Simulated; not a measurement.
# CaGaSiH: a trial structure relaxed, part 2 of 2

Where does CaGaSiH go from the start given, structure reported for this formula (P3m1, No. 156)?

DFT r2SCAN, scalar-relativistic, plane waves, PAW. Earlier steps stand in the parts before.

### Step 3. The relaxation

Input file input.yaml:

```yaml
crystal:
  lattice:
    - [4.0911015028, 0.0, 0.0]
    - [-2.0455507514, 3.5429978309, 0.0]
    - [0.0, 0.0, 4.7628]
  atoms:
    - { symbol: Ca, position: [0.3333333333, 0.6666666667, 0.0] }
    - { symbol: Ga, position: [0.0, 0.0, 0.5568] }
    - { symbol: Si, position: [0.6666666667, 0.3333333333, 0.4337] }
    - { symbol: H, position: [0.0, 0.0, 0.925] }
basis:
  ecutwfc: 500
kpoints:
  mp_grid: { grid: [12, 12, 8] }
hamiltonian:
  xc: r2scan
scf:
  occupations: { method: gaussian, width: 0.02 }
output:
  forces: true
  stress: true
  eigenvalues: true
relax:
  adjacent_minimum: "off"
  f_tol: 0.01
  max_steps: 80
  cell: { stress_tol: 0.05 }
```

Run with:

```
> dft run input.yaml --threads 1 --pin off --max-ram 2560MiB --backend cpu --events-out ev --progress --plain --runs-dir out
```

Log:

```text
Warning: RAYON_NUM_THREADS=1 ignored (pool sized by the plan → 1); use --threads N
Engine: dft, aarch64-unknown-linux-gnu
Pseudopotentials: kind: paw
Pseudopotential: Ca, paw, valence charge 10, recommended cutoff 500 eV (meta_gga), Ca.paw
Pseudopotential: Ga, paw, valence charge 13, recommended cutoff 500 eV (meta_gga), Ga.paw
Pseudopotential: Si, paw, valence charge 4, recommended cutoff 500 eV (meta_gga), Si.paw
Pseudopotential: H, paw, valence charge 1, recommended cutoff 500 eV (meta_gga), H.paw
Functional definition: r2SCAN
  parameter k0 = 0.174
  parameter k1 = 0.065
  parameter a1 = 4.9479
  exchange = r2scan_x(k0 = k0, k1 = k1, a1 = a1)
  correlation = r2scan_c
Crystal: 4 atoms, lattice volume = 69.036 Å³
Basis set: ecut = 500 eV, 1763 PW (Γ), exchange–correlation on 120×120×144 points (64 copies of the dense FFT grid, shifted against one another)
Bands: 18, of which v1, the nominal top of the filled ones, is band 14 counted from 1 (13 counted from 0)
Symmetry: 6 space group operations
Space group: P3m1 (ITA 156), of the structure as read, at distance tolerance 4.1e-5 Å
k-points: 131 of 1152 (time reversal used)
Non-local potential: Ca, projectors of the file, l = 0: 3, l = 1: 2, l = 2: 2
Non-local potential: Ga, projectors of the file, l = 0: 2, l = 1: 2, l = 2: 3, l = 3: 1
Non-local potential: Si, projectors of the file, l = 0: 2, l = 1: 2, l = 2: 2
Non-local potential: H, projectors of the file, l = 0: 2, l = 1: 1
PAW form: soft (Blöchl's): semilocal exchange-correlation on the pseudo side does not see the compensation charge
PAW frozen core: Ca, regenerated for the run's functional (the file was generated under x = pbe(κ = 0.804, μ = 0.2195149727645171), c = pbe(β = 0.06672455060314922))
PAW frozen core: Ga, regenerated for the run's functional (the file was generated under x = pbe(κ = 0.804, μ = 0.2195149727645171), c = pbe(β = 0.06672455060314922))
PAW frozen core: Si, regenerated for the run's functional (the file was generated under x = pbe(κ = 0.804, μ = 0.2195149727645171), c = pbe(β = 0.06672455060314922))
PAW one-centre angular grid: Ca, 302 points (default); XC on 160 Gauss nodes
PAW one-centre angular grid: Ga, 590 points (default); XC on 160 Gauss nodes
PAW one-centre angular grid: Si, 302 points (default); XC on 160 Gauss nodes
PAW one-centre angular grid: H, 302 points (default); XC on 160 Gauss nodes
Initial density: superposition of atomic densities (neutral atoms: chi_scale 0, normalization atom), corrected by the library's trained network
Initial wavefunctions: pseudopotential atomic-orbital guess
Functional: x = r2scan, c = r2scan; τ floored in thin density (d = 2e-4 eV/Å³)
SCF iter   1: F=—  HF=-6268.749131 eV  |F-HF|=—  |Δ(HF+E_count)|=         —  Δρ=7.22e-3  dr2=3.89e-2  dr2_τ=1.10e-2  ethr=1.77e-3  ⟨swp⟩=7.9  Hψ=14547  notcnv=0
preconditioner: auto → Resta (q_TF=auto, 2.347 Å⁻¹)  ε∞=3.3  [insulator: Δε(μ)=0.412 eV  Ē_g=13.184 eV  σ=0.020 eV  W_gap=1.00  n_scr=20 (ndim 8)  ℏωp=20.0 eV  f_vac=0.000  D(μ)=0.00/eV (n_scr^D=0)  ε∞_Penn≈3.3]
SCF iter   2: F=—  HF=-6268.798568 eV  |F-HF|=—  |Δ(HF+E_count)|=   4.94e-2  Δρ=3.11e-3  dr2=8.59e-3  dr2_τ=1.25e-4  ethr=1.39e-4  ⟨swp⟩=2.8  Hψ=5524  notcnv=0
SCF iter   3: F=—  HF=-6268.797444 eV  |F-HF|=—  |Δ(HF+E_count)|=   1.12e-3  Δρ=1.86e-3  dr2=2.71e-3  dr2_τ=4.27e-5  ethr=3.07e-5  ⟨swp⟩=2.2  Hψ=4220  notcnv=0
SCF iter   4: F=—  HF=-6268.797436 eV  |F-HF|=—  |Δ(HF+E_count)|=   8.29e-6  Δρ=3.88e-4  dr2=1.03e-4  dr2_τ=7.89e-6  ethr=9.69e-6  ⟨swp⟩=3.1  Hψ=4706  notcnv=0
SCF iter   5: F=—  HF=-6268.797466 eV  |F-HF|=—  |Δ(HF+E_count)|=   2.97e-5  Δρ=9.10e-5  dr2=8.95e-6  dr2_τ=2.35e-7  ethr=3.67e-7  ⟨swp⟩=3.0  Hψ=4070  notcnv=0
SCF iter   6: F=—  HF=-6268.797467 eV  |F-HF|=—  |Δ(HF+E_count)|=   1.46e-6  Δρ=2.22e-5  dr2=4.02e-7  dr2_τ=1.22e-8  ethr=3.20e-8  ⟨swp⟩=3.0  Hψ=4063  notcnv=0
SCF iter   7: F=-6268.797468 eV  HF=-6268.797468 eV  |F-HF|=1.69e-8  |Δ(HF+E_count)|=   2.39e-7  Δρ=5.77e-6  dr2=2.42e-8  dr2_τ=5.06e-10  ethr=3.57e-10  ⟨swp⟩=5.4  Hψ=11189  notcnv=0
SCF 1 converged in 7 iterations: F = -6268.797468 eV  dr2 = 2.42e-8
relax step   1: F+E_penalty+E_count = -6268.79746759 eV  Δ(F+E_penalty+E_count) = +0.000e0 eV  max|allowed force component| = 1.397e-1 eV/Å  Δτ_max = 0.0000 Å  P = -1.116 GPa  Ω = 69.036 Å³  (7 SCF iters, dr2 threshold 1.00e-7 eV, accepted)
Crystal: 4 atoms, lattice volume = 68.273 Å³
Initial density: handed on by an earlier stage of this run
Initial wavefunctions: those handed on with the density
iter 1 solved again at ethr=1.20e-5 eV; its pass at ethr=3.10e-3 eV (dr2=3.36e-3 eV) is discarded
SCF iter   1: F=—  HF=-6268.793058 eV  |F-HF|=—  |Δ(HF+E_count)|=         —  Δρ=1.67e-3  dr2=3.31e-3  dr2_τ=1.73e-2  ethr=1.20e-5  ⟨swp⟩=1.1  Hψ=15918  notcnv=0
preconditioner: auto → Resta (q_TF=auto, 2.352 Å⁻¹)  ε∞=3.4  [insulator: Δε(μ)=0.565 eV  Ē_g=12.972 eV  σ=0.020 eV  W_gap=1.00  n_scr=20 (ndim 8)  ℏωp=20.1 eV  f_vac=0.000  D(μ)=0.00/eV (n_scr^D=0)  ε∞_Penn≈3.4]
SCF iter   2: F=—  HF=-6268.802824 eV  |F-HF|=—  |Δ(HF+E_count)|=   9.77e-3  Δρ=8.21e-4  dr2=6.62e-4  dr2_τ=1.80e-5  ethr=1.18e-5  ⟨swp⟩=2.0  Hψ=4719  notcnv=0
SCF iter   3: F=—  HF=-6268.802690 eV  |F-HF|=—  |Δ(HF+E_count)|=   1.34e-4  Δρ=2.05e-4  dr2=2.46e-5  dr2_τ=2.92e-6  ethr=2.37e-6  ⟨swp⟩=2.2  Hψ=3572  notcnv=0
SCF iter   4: F=—  HF=-6268.802702 eV  |F-HF|=—  |Δ(HF+E_count)|=   1.20e-5  Δρ=5.90e-5  dr2=2.75e-6  dr2_τ=2.46e-7  ethr=8.79e-8  ⟨swp⟩=2.2  Hψ=3628  notcnv=0
SCF iter   5: F=-6268.802703 eV  HF=-6268.802703 eV  |F-HF|=6.64e-8  |Δ(HF+E_count)|=   1.14e-6  Δρ=1.31e-5  dr2=9.34e-8  dr2_τ=1.06e-8  ethr=1.43e-9  ⟨swp⟩=7.0  Hψ=11989  notcnv=0
SCF 2 converged in 5 iterations: F = -6268.802703 eV  dr2 = 9.34e-8
relax step   2: F+E_penalty+E_count = -6268.80270346 eV  Δ(F+E_penalty+E_count) = -5.236e-3 eV  max|allowed force component| = 6.892e-2 eV/Å  Δτ_max = 0.0199 Å  P = -0.132 GPa  Ω = 68.273 Å³  energy of the carried Pulay correction = +1.731e-4 eV  (5 SCF iters, dr2 threshold 4.00e-7 eV, accepted)
Crystal: 4 atoms, lattice volume = 67.871 Å³
Basis set: ecut = 500 eV, 1739 PW (Γ), exchange–correlation on 120×120×144 points (64 copies of the dense FFT grid, shifted against one another)
iter 1 solved again at ethr=1.31e-5 eV; its pass at ethr=3.10e-3 eV (dr2=3.67e-3 eV) is discarded
SCF iter   1: F=—  HF=-6268.786626 eV  |F-HF|=—  |Δ(HF+E_count)|=         —  Δρ=1.75e-3  dr2=4.02e-3  dr2_τ=4.29e-2  ethr=1.31e-5  ⟨swp⟩=2.0  Hψ=14981  notcnv=0
preconditioner: auto → Resta (q_TF=auto, 2.354 Å⁻¹)  ε∞=3.4  [insulator: Δε(μ)=0.448 eV  Ē_g=12.969 eV  σ=0.020 eV  W_gap=1.00  n_scr=20 (ndim 8)  ℏωp=20.2 eV  f_vac=0.000  D(μ)=0.00/eV (n_scr^D=0)  ε∞_Penn≈3.4]
SCF iter   2: F=—  HF=-6268.803307 eV  |F-HF|=—  |Δ(HF+E_count)|=   1.67e-2  Δρ=8.95e-4  dr2=9.40e-4  dr2_τ=3.87e-5  ethr=1.31e-5  ⟨swp⟩=2.0  Hψ=4719  notcnv=0
SCF iter   3: F=—  HF=-6268.803069 eV  |F-HF|=—  |Δ(HF+E_count)|=   2.38e-4  Δρ=2.91e-4  dr2=3.21e-5  dr2_τ=8.11e-6  ethr=3.36e-6  ⟨swp⟩=2.0  Hψ=4057  notcnv=0
SCF iter   4: F=—  HF=-6268.803086 eV  |F-HF|=—  |Δ(HF+E_count)|=   1.63e-5  Δρ=1.18e-4  dr2=7.05e-6  dr2_τ=1.02e-6  ethr=1.15e-7  ⟨swp⟩=2.0  Hψ=4061  notcnv=0
SCF iter   5: F=—  HF=-6268.803088 eV  |F-HF|=—  |Δ(HF+E_count)|=   2.76e-6  Δρ=4.19e-5  dr2=1.22e-6  dr2_τ=8.57e-8  ethr=2.52e-8  ⟨swp⟩=2.0  Hψ=4061  notcnv=0
SCF iter   6: F=-6268.803088 eV  HF=-6268.803088 eV  |F-HF|=2.14e-8  |Δ(HF+E_count)|=   5.27e-7  Δρ=1.08e-5  dr2=7.22e-8  dr2_τ=2.43e-9  ethr=1.06e-9  ⟨swp⟩=5.9  Hψ=11132  notcnv=0
SCF 3 converged in 6 iterations: F = -6268.803088 eV  dr2 = 7.22e-8
relax step   3: F+E_penalty+E_count = -6268.80308791 eV  Δ(F+E_penalty+E_count) = -3.845e-4 eV  max|allowed force component| = 4.929e-2 eV/Å  Δτ_max = 0.0292 Å  P = +0.273 GPa  Ω = 67.871 Å³  energy of the carried Pulay correction = +2.652e-4 eV  (6 SCF iters, dr2 threshold 2.97e-7 eV, accepted)
Crystal: 4 atoms, lattice volume = 68.137 Å³
iter 1 solved again at ethr=2.57e-6 eV; its pass at ethr=3.10e-3 eV (dr2=7.20e-4 eV) is discarded
SCF iter   1: F=—  HF=-6268.800097 eV  |F-HF|=—  |Δ(HF+E_count)|=         —  Δρ=7.45e-4  dr2=7.93e-4  dr2_τ=7.12e-3  ethr=2.57e-6  ⟨swp⟩=2.0  Hψ=14695  notcnv=0
preconditioner: auto → Resta (q_TF=auto, 2.352 Å⁻¹)  ε∞=3.4  [insulator: Δε(μ)=0.497 eV  Ē_g=12.990 eV  σ=0.020 eV  W_gap=1.00  n_scr=20 (ndim 8)  ℏωp=20.1 eV  f_vac=0.000  D(μ)=0.00/eV (n_scr^D=0)  ε∞_Penn≈3.4]
SCF iter   2: F=—  HF=-6268.803672 eV  |F-HF|=—  |Δ(HF+E_count)|=   3.57e-3  Δρ=3.66e-4  dr2=1.93e-4  dr2_τ=6.01e-6  ethr=2.57e-6  ⟨swp⟩=2.0  Hψ=4716  notcnv=0
SCF iter   3: F=—  HF=-6268.803627 eV  |F-HF|=—  |Δ(HF+E_count)|=   4.51e-5  Δρ=1.38e-4  dr2=6.58e-6  dr2_τ=1.55e-6  ethr=6.88e-7  ⟨swp⟩=2.0  Hψ=4057  notcnv=0
SCF iter   4: F=—  HF=-6268.803629 eV  |F-HF|=—  |Δ(HF+E_count)|=   2.27e-6  Δρ=5.80e-5  dr2=1.66e-6  dr2_τ=2.41e-7  ethr=2.35e-8  ⟨swp⟩=2.5  Hψ=4495  notcnv=0
SCF iter   5: F=—  HF=-6268.803630 eV  |F-HF|=—  |Δ(HF+E_count)|=   8.66e-7  Δρ=1.88e-5  dr2=3.21e-7  dr2_τ=1.54e-8  ethr=5.93e-9  ⟨swp⟩=2.0  Hψ=4061  notcnv=0
SCF iter   6: F=-6268.803630 eV  HF=-6268.803630 eV  |F-HF|=5.48e-9  |Δ(HF+E_count)|=   1.20e-7  Δρ=5.37e-6  dr2=1.72e-8  dr2_τ=6.70e-10  ethr=9.36e-10  ⟨swp⟩=5.0  Hψ=10546  notcnv=0
SCF 4 converged in 6 iterations: F = -6268.803630 eV  dr2 = 1.72e-8
relax step   4: F+E_penalty+E_count = -6268.80362999 eV  Δ(F+E_penalty+E_count) = -5.421e-4 eV  max|allowed force component| = 1.267e-2 eV/Å  Δτ_max = 0.0119 Å  P = -0.010 GPa  Ω = 68.137 Å³  energy of the carried Pulay correction = +2.043e-4 eV  (6 SCF iters, dr2 threshold 2.62e-7 eV, accepted)
Crystal: 4 atoms, lattice volume = 68.131 Å³
iter 1 solved again at ethr=9.38e-9 eV; its pass at ethr=3.10e-3 eV (dr2=2.63e-6 eV) is discarded
SCF iter   1: F=—  HF=-6268.803634 eV  |F-HF|=—  |Δ(HF+E_count)|=         —  Δρ=5.88e-5  dr2=2.66e-6  dr2_τ=1.04e-5  ethr=9.38e-9  ⟨swp⟩=2.9  Hψ=15278  notcnv=0
preconditioner: auto → Resta (q_TF=auto, 2.352 Å⁻¹)  ε∞=3.4  [insulator: Δε(μ)=0.496 eV  Ē_g=12.979 eV  σ=0.020 eV  W_gap=1.00  n_scr=20 (ndim 8)  ℏωp=20.1 eV  f_vac=0.000  D(μ)=0.00/eV (n_scr^D=0)  ε∞_Penn≈3.4]
SCF iter   2: F=—  HF=-6268.803653 eV  |F-HF|=—  |Δ(HF+E_count)|=   1.87e-5  Δρ=4.68e-5  dr2=1.60e-6  dr2_τ=8.03e-9  ethr=9.38e-9  ⟨swp⟩=2.0  Hψ=4192  notcnv=0
SCF iter   3: F=—  HF=-6268.803653 eV  |F-HF|=—  |Δ(HF+E_count)|=  7.06e-10  Δρ=9.95e-6  dr2=9.82e-8  dr2_τ=3.76e-9  ethr=5.72e-9  ⟨swp⟩=2.0  Hψ=3668  notcnv=0
SCF iter   4: F=—  HF=-6268.803653 eV  |F-HF|=—  |Δ(HF+E_count)|=   2.43e-9  Δρ=5.32e-6  dr2=2.81e-8  dr2_τ=2.71e-10  ethr=3.51e-10  ⟨swp⟩=2.7  Hψ=3516  notcnv=0
SCF iter   5: F=-6268.803653 eV  HF=-6268.803653 eV  |F-HF|=9.00e-9  |Δ(HF+E_count)|=   2.29e-9  Δρ=2.99e-6  dr2=5.54e-9  dr2_τ=5.54e-11  ethr=3.58e-11  ⟨swp⟩=4.1  Hψ=7867  notcnv=0
SCF 5 converged in 5 iterations: F = -6268.803653 eV  dr2 = 5.54e-9
relax step   5: F+E_penalty+E_count = -6268.80365272 eV  Δ(F+E_penalty+E_count) = -2.273e-5 eV  max|allowed force component| = 4.573e-3 eV/Å  Δτ_max = 0.0016 Å  P = +0.003 GPa  Ω = 68.131 Å³  energy of the carried Pulay correction = +2.057e-4 eV  (5 SCF iters, dr2 threshold 1.00e-8 eV, accepted)
Initial wavefunctions: pseudopotential atomic-orbital guess (no wavefunctions were taken with the density)
iter 1 solved again at ethr=8.46e-8 eV; its pass at ethr=3.10e-3 eV (dr2=2.37e-5 eV) is discarded
SCF iter   1: F=—  HF=-6268.803445 eV  |F-HF|=—  |Δ(HF+E_count)|=         —  Δρ=1.83e-5  dr2=3.94e-8  dr2_τ=6.90e-8  ethr=8.46e-8  ⟨swp⟩=3.8  Hψ=21728  notcnv=0
SCF iter   2: F=—  HF=-6268.803446 eV  |F-HF|=—  |Δ(HF+E_count)|=   1.32e-6  Δρ=1.31e-5  dr2=3.97e-8  dr2_τ=5.45e-9  ethr=1.41e-10  ⟨swp⟩=2.0  Hψ=4120  notcnv=0
SCF iter   3: F=—  HF=-6268.803446 eV  |F-HF|=—  |Δ(HF+E_count)|=   1.87e-8  Δρ=3.27e-6  dr2=1.52e-9  dr2_τ=6.53e-10  ethr=1.41e-10  ⟨swp⟩=2.0  Hψ=3563  notcnv=0
SCF iter   4: F=—  HF=-6268.803446 eV  |F-HF|=—  |Δ(HF+E_count)|=  2.06e-10  Δρ=4.83e-7  dr2=1.35e-10  dr2_τ=1.36e-12  ethr=5.44e-12  ⟨swp⟩=2.0  Hψ=3668  notcnv=0
SCF iter   5: F=-6268.803446 eV  HF=-6268.803446 eV  |F-HF|=7.28e-12  |Δ(HF+E_count)|=  1.24e-10  Δρ=2.32e-7  dr2=2.50e-11  dr2_τ=9.63e-13  ethr=1.00e-12  ⟨swp⟩=4.9  Hψ=8343  notcnv=0
SCF 6 converged in 5 iterations: F = -6268.803446 eV  dr2 = 2.50e-11
relax step   6: F+E_penalty+E_count = -6268.80344619 eV  Δ(F+E_penalty+E_count) = +2.065e-4 eV  max|allowed force component| = 4.539e-3 eV/Å  Δτ_max = 0.0000 Å  P = +0.001 GPa  Ω = 68.131 Å³  stress off target by 1.32e-2 GPa  SCF on the basis re-selected at this cell (its energy is not comparable with the rows above)  (5 SCF iters)
basis re-selected at this cell: Δ(F+E_penalty+E_count) = +2.065e-4 eV, ΔP = -0.002 GPa vs the last step (what re-selecting the basis moved, of the pressure what is left beyond the Pulay correction that the steps carried, after the strain that the cell walked since its last selection, with what the two solves' SCF thresholds leave and, on support functions, any second-order correction that the steps lacked; it is no measure of the basis error at this ecutwfc). This SCF's stress stands 1.32e-2 GPa from its target on what of the cell is left free (relax.cell.stress_tol is 5.00e-2 GPa) and its largest allowed force component is 4.54e-3 eV/Å (relax.f_tol is 1.00e-2 eV/Å): within both
SCF converged after 5 iterations
Free energy (F): -6268.803446 eV
Harris-Foulkes:  -6268.803446 eV  (|F-HF|=7.28e-12)
Internal energy: -6268.803446 eV  (E = F + TS)
E sigma→0 (E₀):  -6268.803446 eV
Fermi energy:    8.297498 eV
--- Per-component energies (eV) ---
  E_band       = -202.211653
  E_kinetic    = 447.898367
  E_local      = -2890.459732  (includes V_loc(G=0)·N_el)
  E_nonlocal   = 514.669848
  E_hartree    = 1255.739446
  E_xc         = -260.877783
  E_vxc        = -317.358431  (∫ρ·V_xc dr)
  E_paw        = -3385.602790  (= ΣΔE_a)
  E_vpaw       = -485.777545  (= ΣTr[D̂ρ^β])
  E_aug_tail   = -0.000473  (compensation charges beyond the density's cutoff)
  E_vtau       = 17.337451  (kinetic-family band-sum trace: ∫τ·v_τ [+ j·A + Jᵃ·Aᵃ] dr)
  E_ewald      = -1949.220161
  E_core_change = -0.950168  (= ΣΔE_core)
  E_smearing   = -0.000000  (= −TS)
  E_closure    = -0.000000  (closes the sum)
  Σ components = -6268.803446   (vs F -6268.803446, Δ=0.00e0)
--- Forces (eV/Å), atoms counted from 1 ---
  atom   1  Ca     0.00000000    -0.00000000     0.00013427
  atom   2  Ga     0.00000000    -0.00000000     0.00453906
  atom   3  Si     0.00000000     0.00000000    -0.00152819
  atom   4  H     -0.00000000     0.00000000    -0.00314312
  max |Σ_I F_I| component: 2.02e-6 eV/Å
--- Stress (GPa, compression-positive) ---
        0.008162       0.000000       0.000000
        0.000000       0.008162      -0.000000
        0.000000      -0.000000      -0.013179
  P = ⅓ Tr σ = 0.0010 GPa (0.010 kbar)
--- Band table (eV; the first three rows and the last of 131) ---
  k-point 0: bands = ["-35.0203", "-15.2204", "-15.0994", "-15.0994", "-7.4973", "-7.4217", "-7.4217", "-7.3618", "-7.3618", "-3.1520", "3.0462", "5.7837", "7.2783", "7.2783", "9.5026", "11.2422", "11.2422", "11.9295"]
  k-point 1: bands = ["-35.0202", "-15.2231", "-15.0993", "-15.0993", "-7.4958", "-7.4218", "-7.4218", "-7.3619", "-7.3619", "-3.0805", "2.6216", "6.2195", "7.3396", "7.3396", "9.6098", "10.7867", "10.7867", "11.8850"]
  k-point 2: bands = ["-35.0201", "-15.2296", "-15.0989", "-15.0989", "-7.4922", "-7.4222", "-7.4222", "-7.3621", "-7.3621", "-2.8895", "1.8379", "7.0308", "7.5055", "7.5055", "9.8798", "10.2533", "10.2533", "11.4038"]
  k-point 130: bands = ["-35.0129", "-15.2160", "-15.1700", "-15.1557", "-7.4516", "-7.4380", "-7.4054", "-7.3651", "-7.3601", "0.2939", "0.3258", "3.0544", "4.1063", "6.0809", "10.0927", "12.1055", "12.1326", "12.3668"]
--- Relaxed structure (5 steps of the walk, 5 accepted, 1 SCFs on fresh bases) ---
  F+E_penalty+E_count = -6268.80344619 eV   max|allowed force component| = 4.539e-3 eV/Å   (the final SCF, on the basis selected at the relaxed cell)
  cell:  # Å, volume = 68.1306 Å³
    - [4.065726404838523, 0.0, 1.280456962465603e-34]
    - [-2.0328632024192617, 3.5210223514273364, -6.402284812328016e-35]
    - [1.4906891008802299e-34, -4.795879996733312e-120, 4.759214098969721]
  atoms:
    - { symbol: Ca, position: [0.33333333333333337, 0.6666666666666669, -0.00012054467149424182] }
    - { symbol: Ga, position: [9.398953070939725e-35, -3.1709280892864785e-35, 0.5570964524122293] }
    - { symbol: Si, position: [0.6666666666666667, 0.33333333333333337, 0.4373371867925855] }
    - { symbol: H, position: [-6.713537907814089e-35, 2.2649486352046272e-35, 0.9211869054666797] }
```

Wall time 3.5 min (1 thread of Arm Neoverse V2, shared host); peak memory 0.63 GiB.

Step by step:

```csv
step,E - E(step 1) (eV/cell),largest force component (eV/Å),pressure (GPa),volume (Å³)
1,0.0000,0.1397,-1.12,69.04
2,-0.0052,0.0689,-0.13,68.27
3,-0.0056,0.0493,0.27,67.87
4,-0.0062,0.0127,-0.01,68.14
5,-0.0062,0.0046,0.00,68.13
6,-0.0060,0.0045,0.00,68.13
```

Step 1 is the start. Step 6 repeats the geometry before it on a plane-wave basis chosen anew for that cell, so its energy need not be comparable with the rows above.

|  | before | after | change |
| --- | --- | --- | --- |
| a (Å) | 4.091 | 4.066 | -0.6 % |
| b (Å) | 4.091 | 4.066 | -0.6 % |
| c (Å) | 4.763 | 4.759 | -0.1 % |
| volume (Å³/atom) | 17.26 | 17.03 | -1.3 % |
| shortest distance (Å) | 1.754 | 1.733 | -1.2 % |
| space group (0.01 Å) | P3m1 | P3m1 | same |

Forces and stress were held to the start's 6 operations: a distortion of lower symmetry was not tested.

### Step 4. Results

This closing draws on all 2 parts. Changes of volume or cell count from the first structure of part 1.

Formation energies count from the elements, computed with the same settings in runs not shown here.

| quantity | value |
| --- | --- |
| cell | a = 4.066 Å, b = 4.066 Å, c = 4.759 Å, α = 90.00°, β = 90.00°, γ = 120.00° |
| space group | P3m1 (No. 156) |
| volume | 17.03 Å³/atom |
| gap on the mesh | 0.50 eV |
| formation energy from the elements | -0.462 eV/atom |

What this shows: The space group stayed P3m1, and from the first guess the volume went from 17.26 to 17.03 Å³/atom. With -0.46 eV/atom it lies under the elements, which doesn't yet make it stable against other compounds of them.

These are semilocal Kohn-Sham gaps, which aren't the measured quantity. Such gaps usually fall short of the measured ones.
